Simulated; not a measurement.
# Ta2CN: what a guessed cell relaxes into

Where does this trial cell of Ta2CN go when cell and atoms are let free?

Program: an electronic-structure code. Level of theory: DFT PBE, scalar-relativistic, plane waves, PAW. These are calculated values, not measurements.

2 further runs of the same task are left out: 1 that didn't finish, 1 set aside as unsound or not needed. Runs told in other sessions of the task aren't counted.

### 1 The structure to begin with

It takes space group Pmmm (No. 47, orthorhombic). Conventional cell: a = 3.175 Å, b = 3.343 Å, c = 5.644 Å, α = 90.00°, β = 90.00°, γ = 90.00°. Ta (site symmetry mm2) has 2 C at 2.12 Å and 2 N at 2.19 Å in its first shell of neighbours. Around C (site symmetry mmm) lie 4 Ta at 2.12 Å. N (site symmetry mmm) has 4 Ta at 2.19 Å in its first shell of neighbours.

Coordinates:

```
CELL_PARAMETERS angstrom
3.17515 0.00000 0.00000
0.00000 3.34280 0.00000
0.00000 0.00000 5.64434
ATOMIC_POSITIONS crystal
Ta 0.00000 0.50000 0.74797
Ta 0.00000 0.50000 0.25203
C 0.50000 0.50000 0.50000
N 0.00000 0.00000 0.00000
```

A structure generator made this guess: species swapped into a database cell of CuPtO2 (Pmmm, No. 47), with C on the Cu sites, N on the Pt sites and Ta on the O sites. Lengths come from tabulated atomic sizes and are only a guess.

### 2 A first look at the guess

The input, input.yaml:

```yaml
crystal:
  lattice:
    - [3.1751507, 0.0, 0.0]
    - [0.0, 3.34280028, 0.0]
    - [0.0, 0.0, 5.64434131]
  atoms:
    - { symbol: Ta, position: [0.0, 0.5, 0.747971] }
    - { symbol: Ta, position: [0.0, 0.5, 0.252029] }
    - { symbol: C, position: [0.5, 0.5, 0.5] }
    - { symbol: "N", position: [0.0, 0.0, 0.0] }
basis:
  ecutwfc: 420
kpoints:
  mp_grid: { grid: [6, 6, 4] }
hamiltonian:
  xc: pbe
scf:
  occupations: { method: gaussian, width: 0.1 }
  lower_state_search: "off"
output:
  forces: true
  stress: true
  eigenvalues: true
```

Launch:

```
$ dft run input.yaml --threads 1 --pin off --max-ram 2560MiB --backend cpu --events-out ev --progress --plain --runs-dir out
```

What it wrote, shortened:

```text
[...]
SCF converged after 7 iterations
Free energy (F): -20499.963528 eV
[...]
E sigma→0 (E₀):  -20499.960259 eV
Entropy (-TS):   -0.006537 eV (-1.634 meV/atom)
Fermi energy:    13.310937 eV
[...]
--- Forces (eV/Å), atoms counted from 1 ---
  atom   1  Ta     0.00000000     0.00000000     1.47667024
  atom   2  Ta     0.00000000     0.00000000    -1.47667024
  atom   3  C      0.00000000     0.00000000     0.00000000
  atom   4  N     -0.00000000     0.00000000     0.00000000
[...]
--- Stress (GPa, compression-positive) ---
       -4.894083       0.000000       0.000000
        0.000000     -25.534232       0.000000
        0.000000       0.000000      -3.167631
  P = ⅓ Tr σ = -11.1986 GPa (-111.986 kbar)
--- Band table (eV; the first three rows and the last of 48) ---
  k-point 0: bands = ["-54.9998", "-54.9384", "-21.9795", "-21.5430", "-21.4284", "-21.4189", "-21.3004", "-21.0015", "-1.7950", "2.3272", "7.0071", "7.9811", "8.5084", "9.0766", "10.5018", "11.5519", "11.9345", "12.7616", "14.5773", "15.7822", "16.4607", "16.6300"]
[...]
```

Run time: 5.1 s. Hardware: 1 thread of AMD EPYC (Zen 3), shared host; peak memory 0.37 GiB.

The probe gives pressure -11.2 GPa, largest force 1.48 eV/Å, gap on this mesh none (metal). A cheap, loose relaxation comes first.

### 3 Spin check on a coarse mesh

Changes to input.yaml since step 2:

```diff
@@ -6,4 +6,4 @@
   atoms:
-    - { symbol: Ta, position: [0.0, 0.5, 0.747971] }
-    - { symbol: Ta, position: [0.0, 0.5, 0.252029] }
+    - { symbol: Ta, position: [0.0, 0.5, 0.747971], spin: 1.0 }
+    - { symbol: Ta, position: [0.0, 0.5, 0.252029], spin: 1.0 }
     - { symbol: C, position: [0.5, 0.5, 0.5] }
@@ -23 +23,4 @@
   eigenvalues: true
+  populations: true
+magnetization:
+  spin_polarized: true
```

Launch:

```
$ dft run input.yaml --threads 1 --pin off --max-ram 2560MiB --backend cpu --events-out ev --progress --plain --runs-dir out
```

What it wrote, shortened:

```text
[...]
SCF converged after 15 iterations
Magnetization: -0.0000 μB (17.5000 up, 17.5000 down)
Absolute magnetization: 0.0000 μB (∫|ρ↑−ρ↓|, with the PAW one-centre terms)
Spin contamination: 0.0000 ħ² per cell (⟨S²⟩ above its minimum at these occupations)
[...]
        0.000000     -25.534036       0.000000
        0.000000       0.000000      -3.168000
  P = ⅓ Tr σ = -11.1989 GPa (-111.989 kbar)
--- Band table (eV; the first three rows and the last of 96) ---
[... band rows left out ...]
[...]
--- Löwdin populations: 4 sites ---
  site symbol       q [e]    m [muB]
     0     Ta     12.1608    -0.0000
     1     Ta     12.1608    -0.0000
     2      C      4.7642     0.0000
     3      N      5.7247     0.0000
  spilling = 0.005412 (of n_electrons = 35.000000)
```

Run time: 20 s. Hardware: 1 thread of AMD EPYC (Zen 3), shared host; peak memory 0.42 GiB.

By site:

```
atom  Löwdin electrons
 Ta1             12.16
 Ta2             12.16
  C3              4.76
  N4              5.72
```

The Löwdin counts miss 0.19 of the 35 electrons, which the atomic orbitals do not span, so they are no charges.

The same cell is solved with trial moments on Ta. The largest site moment that stays is 0.00 μB and the cell's total 0.00 μB. The workflow keeps spin only above 0.25 μB on a site, so the next run goes without spin.

[end of part 1 of 3]
